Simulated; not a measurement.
**Cu on a CoSi₂(111) slab cut from the Fm-3m phase: a probe moved over the surface at fixed height**

How does the energy of Cu on a CoSi₂(111) slab cut from the Fm-3m phase (6 atoms of substrate and one adsorbate in a 1 × 1 cell) change over two coordinates at once? A grid of runs gives the map.

Computed with an electronic-structure code (DFT PBE+D3(BJ), scalar-relativistic, plane waves, PAW, unless a step's input says otherwise).

3 further runs of the same task are left out: 1 for a known fault of the program, 2 set aside as unsound or not needed.

### 1 The structure to begin with

The structure is cubic, space group Fm-3m (No. 225). The conventional cell has a = 5.305 Å, b = 5.305 Å, c = 5.305 Å, α = 90.00°, β = 90.00°, γ = 90.00°. Co (site symmetry m-3m) has 8 Si at 2.30 Å as nearest neighbours. Around Si (site symmetry -43m) lie 4 Co at 2.30 Å.

Structure file:

```cif
data_structure
_symmetry_space_group_name_H-M 'P 1'
_symmetry_Int_Tables_number 1
_cell_length_a 3.7509
_cell_length_b 3.7509
_cell_length_c 3.7509
_cell_angle_alpha 60.000
_cell_angle_beta 60.000
_cell_angle_gamma 60.000
_cell_volume 37.32
loop_
_atom_site_label
_atom_site_type_symbol
_atom_site_fract_x
_atom_site_fract_y
_atom_site_fract_z
_atom_site_occupancy
Co1 Co 0.00000 0.00000 0.00000 1
Si1 Si 0.25000 0.25000 0.25000 1
Si2 Si 0.75000 0.75000 0.75000 1
```

This cell was relaxed beforehand with the same method: volume 12.44 Å³/atom, gap on the mesh none (metal).

### 2 The grid

Atoms count from 1 in the order of the input.

Cu is moved over the surface cell at a fixed height above a rigid substrate; the origin of the map has the adsorbate above Si6; the height is held at 3.40 Å.

The axes are (1) position of Cu7 along the first surface vector, from above Si6: 6 values from 0.000 to 0.833, periodic; (2) position of Cu7 along the second surface vector, from above Si6: 6 values from 0.000 to 0.833, periodic.

Nothing else is relaxed. Points are written as (first, second).

The two vectors of the plane (Å): (3.751, 0.000, 0.000); (-1.875, 3.248, 0.000).

Of the runs on the grid, 8 are shown in the steps below; the others differ only in the two coordinates.

### 3 The run at (0/6, 0/6) of the map's two axes

The cell repeats along c, and a dipole correction in the vacuum removes the field between the copies.

Contents of input.yaml:

```yaml
crystal:
  lattice:
    - [3.7509472838, 0.0, 0.0]
    - [-1.8754736419, 3.2484156361, 0.0]
    - [0.0, 0.0, 21.9234027988]
  atoms:
    - { symbol: Si, position: [0.0, 0.0, 0.1824534283] }
    - { symbol: Co, position: [0.6666666667, 0.3333333333, 0.2173777015] }
    - { symbol: Si, position: [0.3333333333, 0.6666666667, 0.2523019746] }
    - { symbol: Si, position: [0.6666666667, 0.3333333333, 0.3209237326] }
    - { symbol: Co, position: [0.3333333333, 0.6666666667, 0.3578303649] }
    - { symbol: Si, position: [0.0, 0.0, 0.3887810153] }
    - { symbol: Cu, position: [0.0, 0.0, 0.5438664293] }
basis:
  ecutwfc: 420
kpoints:
  mp_grid: { grid: [9, 9, 1] }
hamiltonian:
  xc: pbe
  pseudopotentials: { kind: paw, paw: { folder: soft_1 } }
  dispersion: d3bj
scf:
  occupations: { method: gaussian, width: 0.1 }
output:
  forces: true
  eigenvalues: true
efield:
  axis: 3
  dipole_correction: true
  ramp_width: 0.04
```

Command:

```sh
> dft run input.yaml --threads 1 --pin off --max-ram 3072MiB --backend cpu --events-out ev --progress --plain --runs-dir out
```

What it wrote, shortened:

```text
Warning: RAYON_NUM_THREADS=1 ignored (pool sized by the plan → 1); use --threads N
[...]
Pseudopotentials: kind: paw
Pseudopotential: Si, paw, valence charge 4, recommended cutoff 420 eV (normal), <dir>
Pseudopotential: Co, paw, valence charge 17, recommended cutoff 420 eV (normal), <dir>
Pseudopotential: Cu, paw, valence charge 19, recommended cutoff 420 eV (normal), <dir>
Functional definition: PBE
[...]
Crystal: 7 atoms, lattice volume = 267.129 Å³
Basis set: ecut = 420 eV, 5245 PW (Γ), exchange–correlation on 54×54×300 points (8 copies of the dense FFT grid, shifted against one another)
Bands: 42, of which v1, the nominal top of the filled ones, is band 35 counted from 1 (34 counted from 0)
Symmetry: 6 space group operations
[...]
E sigma→0 (E₀):  -19421.056433 eV
Entropy (-TS):   -0.023866 eV (-3.409 meV/atom)
Fermi energy:    1.182972 eV
Dipole field:    D = 0.008158 V/Å  (p = 0.012044 e·Å, saw-weighted, corrected)
Work function:   Φ+ = 4.7594 eV   Φ− = 4.9383 eV
Levels:          The Fermi level and band energies are counted from a zero that moves with the ramp; work functions are not
[...]
--- Forces (eV/Å), atoms counted from 1 ---
  atom   1  Si     0.00000000    -0.00000000     0.40514970
  atom   2  Co     0.00000000    -0.00000000    -0.56308443
  atom   3  Si     0.00000000    -0.00000000     0.20095490
  atom   4  Si     0.00000000     0.00000000     0.05938224
  atom   5  Co     0.00000000     0.00000000     0.04782030
  atom   6  Si     0.00000000     0.00000000     0.41452094
  atom   7  Cu     0.00000000    -0.00000000    -0.56475047
[...]
--- Band table (eV; the first three rows and the last of 12) ---
[...]
```

Run time: 22 s. Hardware: 1 thread of Arm Neoverse V2, shared host; peak memory 0.46 GiB.

Read from this run: work function 4.76 eV (top face), 4.94 eV (bottom face); dipole along +c 0.012 e·Å per cell.

[end of part 1 of 4]
